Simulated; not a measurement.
# CH₄F₂O₂SW: a few steps of dynamics

Aim: follow CH₄F₂O₂SW for 20 steps with a Langevin thermostat (1000 K) and see how far bonds stretch and how energy moves between motion and potential.

The runs use an electronic-structure code, Gaussian basis; BLYP/def2-SVP.

### Step 1. The geometry

The structure was relaxed beforehand with PBE0-D4 in a triple-zeta def2 set. W takes the def2 core potential; no spin-orbit term is included.

SMILES `C[O][W]([OH])([F])([F])=[S]`, 11 atoms, charge 0, spin multiplicity 1.

Atoms are counted from 1 here; the program's logs count them from 0.

Bond lengths: C1–O2 1.404 Å, C1–H8 1.094 Å, C1–H9 1.095 Å, C1–H10 1.091 Å, O2–W3 1.861 Å, W3–O4 1.876 Å, W3–F5 1.881 Å, W3–F6 1.863 Å, W3–S7 2.112 Å, O4–H11 0.960 Å. Angles: O2–C1–H8 109.7°, O2–C1–H9 109.5°, O2–C1–H10 109.0°, H8–C1–H9 109.2°, H8–C1–H10 109.7°, H9–C1–H10 109.8°, C1–O2–W3 135.7°, O2–W3–O4 88.7°, O2–W3–F5 84.3°, O2–W3–F6 150.4°, O2–W3–S7 102.7°, O4–W3–F5 146.0°, O4–W3–F6 86.4°, O4–W3–S7 108.7°, F5–W3–F6 83.7°, F5–W3–S7 105.3°, F6–W3–S7 106.5°, W3–O4–H11 123.8°.

Coordinates:

| atom | x (Å) | y (Å) | z (Å) |
| --- | --- | --- | --- |
| C1 | 0.8936 | -1.4318 | -0.7683 |
| O2 | -0.0508 | -0.7256 | -0.0072 |
| W3 | -0.4520 | 1.0673 | 0.2861 |
| O4 | -1.7713 | 0.5269 | 1.5060 |
| F5 | 0.0061 | 1.2727 | -1.5263 |
| F6 | -1.5215 | 2.5605 | -0.0275 |
| S7 | 1.2292 | 1.7495 | 1.3669 |
| H8 | 0.9797 | -0.9805 | -1.7608 |
| H9 | 1.8670 | -1.3922 | -0.2694 |
| H10 | 0.5687 | -2.4692 | -0.8633 |
| H11 | -1.6836 | -0.2347 | 2.0845 |

### Step 2. The run

in.yaml

```yaml
crystal:
  periodic: [false, false, false]
  atoms:
    - {symbol: C, position_ang: [0.893645, -1.431763, -0.768338]}
    - {symbol: O, position_ang: [-0.050848, -0.725629, -0.007234]}
    - {symbol: W, position_ang: [-0.452044, 1.067294, 0.286115]}
    - {symbol: O, position_ang: [-1.771294, 0.526888, 1.505964]}
    - {symbol: F, position_ang: [0.006146, 1.272652, -1.526268]}
    - {symbol: F, position_ang: [-1.521526, 2.560484, -0.027484]}
    - {symbol: S, position_ang: [1.229246, 1.749546, 1.366858]}
    - {symbol: H, position_ang: [0.979706, -0.980514, -1.760824]}
    - {symbol: H, position_ang: [1.867017, -1.392186, -0.269361]}
    - {symbol: H, position_ang: [0.568735, -2.469178, -0.863251]}
    - {symbol: H, position_ang: [-1.683584, -0.234694, 2.084521]}
basis:
  gaussian: {orbitals: def2-SVP}
hamiltonian: {xc: {name: BLYP}}
md: {timestep: 2 fs, n_steps: 20, ensemble: nvt_langevin, temperature: 1000, initial_velocities: maxwell_boltzmann, friction: 0.01, seed: 659}
```

The run is started by

```sh
$ dft run in.yaml --threads 4 --pin off --events-out ev --progress --plain --max-ram 11315MiB
```

Log:

```text
Functional definition: BLYP
  name "BLYP"
  cite "Becke, Phys. Rev. A 38, 3098 (1988) doi:10.1103/PhysRevA.38.3098"
  cite "Lee, Yang & Parr, Phys. Rev. B 37, 785 (1988) doi:10.1103/PhysRevB.37.785"
  parameter beta = 0.0042
  parameter a = 0.04918
  parameter b = 0.132
  parameter c = 0.2533
  parameter d = 0.349
  exchange = b88_x(beta = beta)
  correlation = lyp_c(a = a, b = b, c = c, d = d)
1484 factors; their error is unknown
mean field evaluation 1: about -23266.3991 eV, gradient 9.7e1 eV
mean field evaluation 2: about -22986.5778 eV, gradient 3.4e2 eV
mean field evaluation 4: about -23280.0621 eV, gradient 4.6e1 eV
mean field evaluation 8: about -23283.9353 eV, gradient 2.4e0 eV
mean field evaluation 16: about -23283.8661 eV, gradient 1.8e-2 eV
mean field -23283.86610659 eV, -855.6662970457 hartree, gradient 1.1e-5 eV, S^2 0.000000; 0 other end points of the search recorded, 0 dependent functions left out
the calculation of the forces begins
reference -23283.86652934 eV, -855.6663125815 hartree; 37, 37 occupied and 103, 103 virtual orbitals, 1484 factors
md step     0: t =     0.00 fs  T =   909.1 K  F+E_penalty+E_count = -23283.86610659 eV  E_kin = 1.292600 eV  (34 SCF iters)
these checks for a lower state are left out or cut short: starts, cluster_reference, orbital_swaps, neighbouring_geometries, increment
1484 factors; their error is unknown
mean field -23283.76242946 eV, -855.6624869815 hartree, gradient 1.4e-5 eV, S^2 0.000000; 0 other end points of the search recorded, 0 dependent functions left out
the calculation of the forces begins
reference -23283.76285300 eV, -855.6625025465 hartree; 37, 37 occupied and 103, 103 virtual orbitals, 1484 factors
md step     1: t =     2.00 fs  T =   835.8 K  F+E_penalty+E_count = -23283.76242946 eV  E_kin = 1.188401 eV  (42 SCF iters)
these checks for a lower state are left out or cut short: starts, cluster_reference, orbital_swaps, neighbouring_geometries, increment
1484 factors; their error is unknown
mean field evaluation 32: about -23283.6118 eV, gradient 2.3e1 eV
mean field -23283.65335463 eV, -855.6584785555 hartree, gradient 1.4e-5 eV, S^2 0.000000; 0 other end points of the search recorded, 0 dependent functions left out
the calculation of the forces begins
reference -23283.65377958 eV, -855.6584941721 hartree; 37, 37 occupied and 103, 103 virtual orbitals, 1484 factors
md step     2: t =     4.00 fs  T =   789.3 K  F+E_penalty+E_count = -23283.65335463 eV  E_kin = 1.122255 eV  (42 SCF iters)
these checks for a lower state are left out or cut short: starts, cluster_reference, orbital_swaps, neighbouring_geometries, increment
1484 factors; their error is unknown
mean field -23283.55005737 eV, -855.6546824512 hartree, gradient 1.5e-5 eV, S^2 0.000000; 0 other end points of the search recorded, 0 dependent functions left out
the calculation of the forces begins
reference -23283.55048381 eV, -855.6546981226 hartree; 37, 37 occupied and 103, 103 virtual orbitals, 1484 factors
md step     3: t =     6.00 fs  T =   770.5 K  F+E_penalty+E_count = -23283.55005737 eV  E_kin = 1.095473 eV  (35 SCF iters)
these checks for a lower state are left out or cut short: starts, cluster_reference, orbital_swaps, neighbouring_geometries, increment
1484 factors; their error is unknown
mean field -23283.47936792 eV, -855.6520846620 hartree, gradient 1.8e-5 eV, S^2 0.000000; 0 other end points of the search recorded, 0 dependent functions left out
the calculation of the forces begins
reference -23283.47979556 eV, -855.6521003774 hartree; 37, 37 occupied and 103, 103 virtual orbitals, 1484 factors
md step     4: t =     8.00 fs  T =   753.5 K  F+E_penalty+E_count = -23283.47936792 eV  E_kin = 1.071344 eV  (36 SCF iters)
these checks for a lower state are left out or cut short: starts, cluster_reference, orbital_swaps, neighbouring_geometries, increment
1484 factors; their error is unknown
mean field -23283.38520617 eV, -855.6486242814 hartree, gradient 7.0e-6 eV, S^2 0.000000; 0 other end points of the search recorded, 0 dependent functions left out
the calculation of the forces begins
reference -23283.38563528 eV, -855.6486400509 hartree; 37, 37 occupied and 103, 103 virtual orbitals, 1484 factors
md step     5: t =    10.00 fs  T =   871.5 K  F+E_penalty+E_count = -23283.38520617 eV  E_kin = 1.239167 eV  (37 SCF iters)
these checks for a lower state are left out or cut short: starts, cluster_reference, orbital_swaps, neighbouring_geometries, increment
1484 factors; their error is unknown
mean field evaluation 64: about -23283.4137 eV, gradient 2.4e-3 eV
mean field -23283.41365780 eV, -855.6496698596 hartree, gradient 2.2e-5 eV, S^2 0.000000; 0 other end points of the search recorded, 0 dependent functions left out
the calculation of the forces begins
reference -23283.41408876 eV, -855.6496856970 hartree; 37, 37 occupied and 103, 103 virtual orbitals, 1484 factors
md step     6: t =    12.00 fs  T =   819.4 K  F+E_penalty+E_count = -23283.41365780 eV  E_kin = 1.165025 eV  (36 SCF iters)
these checks for a lower state are left out or cut short: starts, cluster_reference, orbital_swaps, neighbouring_geometries, increment
1484 factors; their error is unknown
mean field -23283.30285077 eV, -855.6455977765 hartree, gradient 1.3e-5 eV, S^2 0.000000; 0 other end points of the search recorded, 0 dependent functions left out
the calculation of the forces begins
reference -23283.30328324 eV, -855.6456136693 hartree; 37, 37 occupied and 103, 103 virtual orbitals, 1484 factors
md step     7: t =    14.00 fs  T =   745.0 K  F+E_penalty+E_count = -23283.30285077 eV  E_kin = 1.059297 eV  (36 SCF iters)
these checks for a lower state are left out or cut short: starts, cluster_reference, orbital_swaps, neighbouring_geometries, increment
1484 factors; their error is unknown
mean field -23283.26886651 eV, -855.6443488778 hartree, gradient 1.6e-5 eV, S^2 0.000000; 0 other end points of the search recorded, 0 dependent functions left out
the calculation of the forces begins
reference -23283.26930035 eV, -855.6443648213 hartree; 37, 37 occupied and 103, 103 virtual orbitals, 1484 factors
md step     8: t =    16.00 fs  T =   654.5 K  F+E_penalty+E_count = -23283.26886651 eV  E_kin = 0.930617 eV  (36 SCF iters)
these checks for a lower state are left out or cut short: starts, cluster_reference, orbital_swaps, neighbouring_geometries, increment
1484 factors; their error is unknown
mean field -23283.15175564 eV, -855.6400451328 hartree, gradient 1.0e-5 eV, S^2 0.000000; 0 other end points of the search recorded, 0 dependent functions left out
the calculation of the forces begins
reference -23283.15219061 eV, -855.6400611176 hartree; 37, 37 occupied and 103, 103 virtual orbitals, 1484 factors
md step     9: t =    18.00 fs  T =   649.5 K  F+E_penalty+E_count = -23283.15175564 eV  E_kin = 0.923429 eV  (36 SCF iters)
these checks for a lower state are left out or cut short: starts, cluster_reference, orbital_swaps, neighbouring_geometries, increment
1484 factors; their error is unknown
mean field -23283.08562299 eV, -855.6376148027 hartree, gradient 9.4e-6 eV, S^2 0.000000; 0 other end points of the search recorded, 0 dependent functions left out
the calculation of the forces begins
reference -23283.08605814 eV, -855.6376307943 hartree; 37, 37 occupied and 103, 103 virtual orbitals, 1484 factors
md step    10: t =    20.00 fs  T =   566.6 K  F+E_penalty+E_count = -23283.08562299 eV  E_kin = 0.805660 eV  (36 SCF iters)
these checks for a lower state are left out or cut short: starts, cluster_reference, orbital_swaps, neighbouring_geometries, increment
1484 factors; their error is unknown
mean field evaluation 96: about -23282.9692 eV, gradient 1.9e1 eV
mean field -23282.94559341 eV, -855.6324688105 hartree, gradient 1.2e-5 eV, S^2 0.000000; 0 other end points of the search recorded, 0 dependent functions left out
the calculation of the forces begins
reference -23282.94602812 eV, -855.6324847858 hartree; 37, 37 occupied and 103, 103 virtual orbitals, 1484 factors
md step    11: t =    22.00 fs  T =   443.4 K  F+E_penalty+E_count = -23282.94559341 eV  E_kin = 0.630495 eV  (37 SCF iters)
these checks for a lower state are left out or cut short: starts, cluster_reference, orbital_swaps, neighbouring_geometries, increment
1484 factors; their error is unknown
mean field -23283.00275924 eV, -855.6345696158 hartree, gradient 1.8e-5 eV, S^2 0.000000; 0 other end points of the search recorded, 0 dependent functions left out
the calculation of the forces begins
reference -23283.00319330 eV, -855.6345855675 hartree; 37, 37 occupied and 103, 103 virtual orbitals, 1484 factors
md step    12: t =    24.00 fs  T =   475.2 K  F+E_penalty+E_count = -23283.00275924 eV  E_kin = 0.675705 eV  (36 SCF iters)
these checks for a lower state are left out or cut short: starts, cluster_reference, orbital_swaps, neighbouring_geometries, increment
1484 factors; their error is unknown
mean field -23283.01980038 eV, -855.6351958663 hartree, gradient 2.0e-5 eV, S^2 0.000000; 0 other end points of the search recorded, 0 dependent functions left out
the calculation of the forces begins
reference -23283.02023328 eV, -855.6352117752 hartree; 37, 37 occupied and 103, 103 virtual orbitals, 1484 factors
md step    13: t =    26.00 fs  T =   523.1 K  F+E_penalty+E_count = -23283.01980038 eV  E_kin = 0.743824 eV  (36 SCF iters)
these checks for a lower state are left out or cut short: starts, cluster_reference, orbital_swaps, neighbouring_geometries, increment
1484 factors; their error is unknown
mean field -23283.14150579 eV, -855.6396684577 hartree, gradient 1.0e-5 eV, S^2 0.000000; 0 other end points of the search recorded, 0 dependent functions left out
the calculation of the forces begins
reference -23283.14193742 eV, -855.6396843196 hartree; 37, 37 occupied and 103, 103 virtual orbitals, 1484 factors
md step    14: t =    28.00 fs  T =   667.3 K  F+E_penalty+E_count = -23283.14150579 eV  E_kin = 0.948745 eV  (37 SCF iters)
these checks for a lower state are left out or cut short: starts, cluster_reference, orbital_swaps, neighbouring_geometries, increment
1484 factors; their error is unknown
mean field evaluation 128: about -23283.1800 eV, gradient 4.4e-5 eV
mean field -23283.18001063 eV, -855.6410834844 hartree, gradient 1.5e-5 eV, S^2 0.000000; 0 other end points of the search recorded, 0 dependent functions left out
the calculation of the forces begins
reference -23283.18044100 eV, -855.6410993003 hartree; 37, 37 occupied and 103, 103 virtual orbitals, 1484 factors
md step    15: t =    30.00 fs  T =   868.1 K  F+E_penalty+E_count = -23283.18001063 eV  E_kin = 1.234383 eV  (43 SCF iters)
these checks for a lower state are left out or cut short: starts, cluster_reference, orbital_swaps, neighbouring_geometries, increment
1484 factors; their error is unknown
mean field -23283.03627015 eV, -855.6358011194 hartree, gradient 1.5e-5 eV, S^2 0.000000; 0 other end points of the search recorded, 0 dependent functions left out
the calculation of the forces begins
reference -23283.03669923 eV, -855.6358168876 hartree; 37, 37 occupied and 103, 103 virtual orbitals, 1484 factors
md step    16: t =    32.00 fs  T =   760.9 K  F+E_penalty+E_count = -23283.03627015 eV  E_kin = 1.081947 eV  (41 SCF iters)
these checks for a lower state are left out or cut short: starts, cluster_reference, orbital_swaps, neighbouring_geometries, increment
1484 factors; their error is unknown
mean field -23282.82468033 eV, -855.6280253366 hartree, gradient 1.7e-5 eV, S^2 0.000000; 0 other end points of the search recorded, 0 dependent functions left out
the calculation of the forces begins
reference -23282.82510857 eV, -855.6280410742 hartree; 37, 37 occupied and 103, 103 virtual orbitals, 1484 factors
md step    17: t =    34.00 fs  T =   602.5 K  F+E_penalty+E_count = -23282.82468033 eV  E_kin = 0.856640 eV  (43 SCF iters)
these checks for a lower state are left out or cut short: starts, cluster_reference, orbital_swaps, neighbouring_geometries, increment
1484 factors; their error is unknown
mean field -23282.66362643 eV, -855.6221067149 hartree, gradient 2.3e-5 eV, S^2 0.000000; 0 other end points of the search recorded, 0 dependent functions left out
the calculation of the forces begins
reference -23282.66405376 eV, -855.6221224190 hartree; 37, 37 occupied and 103, 103 virtual orbitals, 1484 factors
1484 factors; their error is unknown
mean field evaluation 160: about -23274.7327 eV, gradient 6.1e1 eV
mean field -23282.66362643 eV, -855.6221067149 hartree, gradient 2.5e-5 eV, S^2 0.000000; 1 other end points of the search recorded, 0 dependent functions left out
the calculation of the forces begins
reference -23282.66405376 eV, -855.6221224190 hartree; 37, 37 occupied and 103, 103 virtual orbitals, 1484 factors
md step    18: t =    36.00 fs  T =   461.5 K  F+E_penalty+E_count = -23282.66362643 eV  E_kin = 0.656212 eV  (36 SCF iters)
these checks for a lower state are left out or cut short: starts, cluster_reference, orbital_swaps, neighbouring_geometries, increment
1484 factors; their error is unknown
mean field -23282.58014430 eV, -855.6190388034 hartree, gradient 9.4e-6 eV, S^2 0.000000; 0 other end points of the search recorded, 0 dependent functions left out
the calculation of the forces begins
reference -23282.58057107 eV, -855.6190544869 hartree; 37, 37 occupied and 103, 103 virtual orbitals, 1484 factors
md step    19: t =    38.00 fs  T =   471.0 K  F+E_penalty+E_count = -23282.58014430 eV  E_kin = 0.669671 eV  (36 SCF iters)
these checks for a lower state are left out or cut short: starts, cluster_reference, orbital_swaps, neighbouring_geometries, increment
1484 factors; their error is unknown
mean field evaluation 192: about -23282.7183 eV, gradient 1.4e-5 eV
mean field -23282.71832974 eV, -855.6241170247 hartree, gradient 1.4e-5 eV, S^2 0.000000; 0 other end points of the search recorded, 0 dependent functions left out
the calculation of the forces begins
reference -23282.71875654 eV, -855.6241327092 hartree; 37, 37 occupied and 103, 103 virtual orbitals, 1484 factors
1484 factors; their error is unknown
mean field -23282.71832974 eV, -855.6241170247 hartree, gradient 1.4e-5 eV, S^2 0.000000; 1 other end points of the search recorded, 0 dependent functions left out
the calculation of the forces begins
reference -23282.71875654 eV, -855.6241327092 hartree; 37, 37 occupied and 103, 103 virtual orbitals, 1484 factors
md step    20: t =    40.00 fs  T =   604.0 K  F+E_penalty+E_count = -23282.71832974 eV  E_kin = 0.858771 eV  (36 SCF iters)
Total energy: -23282.71875654 eV, -855.6241327092 hartree
Atom 0 at     0.951191    -1.550527    -0.557500 Å, force    -2.042652    -2.110996     2.537179 eV/Å
Atom 1 at    -0.203591    -0.782419    -0.108291 Å, force     0.771754     1.298209    -0.358479 eV/Å
Atom 2 at    -0.397860     1.129683     0.255103 Å, force     2.578453    -5.170144    -0.024530 eV/Å
Atom 3 at    -1.631081     0.551715     1.544052 Å, force    -0.784424    -0.153921     0.657825 eV/Å
Atom 4 at    -0.269061     1.223854    -1.722668 Å, force     0.935582     0.166831     1.217225 eV/Å
Atom 5 at    -1.622866     2.340316    -0.123790 Å, force    -3.105511     3.953402    -0.498628 eV/Å
Atom 6 at     1.246784     1.754849     1.603224 Å, force    -0.439143     0.000926    -1.344282 eV/Å
Atom 7 at     1.839580    -0.998971    -0.778201 Å, force     0.875523     0.838318    -0.682846 eV/Å
Atom 8 at     1.130125    -2.125312     0.428011 Å, force     0.518970     0.115401    -1.239244 eV/Å
Atom 9 at     0.614766    -2.320951    -1.313663 Å, force     0.375788     0.782109     0.134448 eV/Å
Atom 10 at    -1.686209    -0.134478     2.247423 Å, force     0.315659     0.279865    -0.398666 eV/Å
Dipole moment:     0.107892    -0.614745     0.366680 e Å
```

Wall time 50 s (4 threads of Arm Neoverse V1, shared host).

### Step 3. Frames and traces

Step by step, with energies from the first frame:

| time (fs) | T (K) | potential (meV) | W3–F6 (Å) |
| --- | --- | --- | --- |
| 0.0 | 909 | 0.0 | 1.863 |
| 2.0 | 836 | 103.7 | 1.888 |
| 4.0 | 789 | 212.8 | 1.913 |
| 6.0 | 770 | 316.1 | 1.938 |
| 8.0 | 753 | 386.7 | 1.963 |
| 10.0 | 872 | 480.9 | 1.988 |
| 12.0 | 819 | 452.4 | 2.012 |
| 14.0 | 745 | 563.3 | 2.029 |
| 16.0 | 655 | 597.2 | 2.038 |
| 18.0 | 649 | 714.4 | 2.038 |
| 20.0 | 567 | 780.5 | 2.029 |
| 22.0 | 443 | 920.5 | 2.013 |
| 24.0 | 475 | 863.3 | 1.990 |
| 26.0 | 523 | 846.3 | 1.961 |
| 28.0 | 667 | 724.6 | 1.928 |
| 30.0 | 868 | 686.1 | 1.892 |
| 32.0 | 761 | 829.8 | 1.855 |
| 34.0 | 602 | 1041.4 | 1.821 |
| 36.0 | 462 | 1202.5 | 1.793 |
| 38.0 | 471 | 1286.0 | 1.773 |
| 40.0 | 604 | 1147.8 | 1.763 |

Positions (Å) and forces (eV/Å) at 40.0 fs:

```xyz
11

C     0.951   -1.551   -0.557   -2.043   -2.111    2.537
O    -0.204   -0.782   -0.108    0.772    1.298   -0.358
W    -0.398    1.130    0.255    2.578   -5.170   -0.025
O    -1.631    0.552    1.544   -0.784   -0.154    0.658
F    -0.269    1.224   -1.723    0.936    0.167    1.217
F    -1.623    2.340   -0.124   -3.106    3.953   -0.499
S     1.247    1.755    1.603   -0.439    0.001   -1.344
H     1.840   -0.999   -0.778    0.876    0.838   -0.683
H     1.130   -2.125    0.428    0.519    0.115   -1.239
H     0.615   -2.321   -1.314    0.376    0.782    0.134
H    -1.686   -0.134    2.247    0.316    0.280   -0.399
```

### Step 4. Summary of results

| quantity | value |
| --- | --- |
| length | 20 steps of 2.0 fs |
| temperature, first and last frame | 909, 604 K |
| temperature, second half | mean 586 K, from 443 to 868 K |
| swing of the potential | 1286 meV |
| range of W3–F6 | 1.763 to 2.038 Å |

In words: From 909 K at the start the temperature swings between 443 and 909 K: with 11 atoms it has no steady value yet; energy flows between kinetic and potential parts, and any thermostat adds or takes heat. W3–F6 swings most, by 0.27 Å; no bond breaks. A run of 40 fs gives no averages.
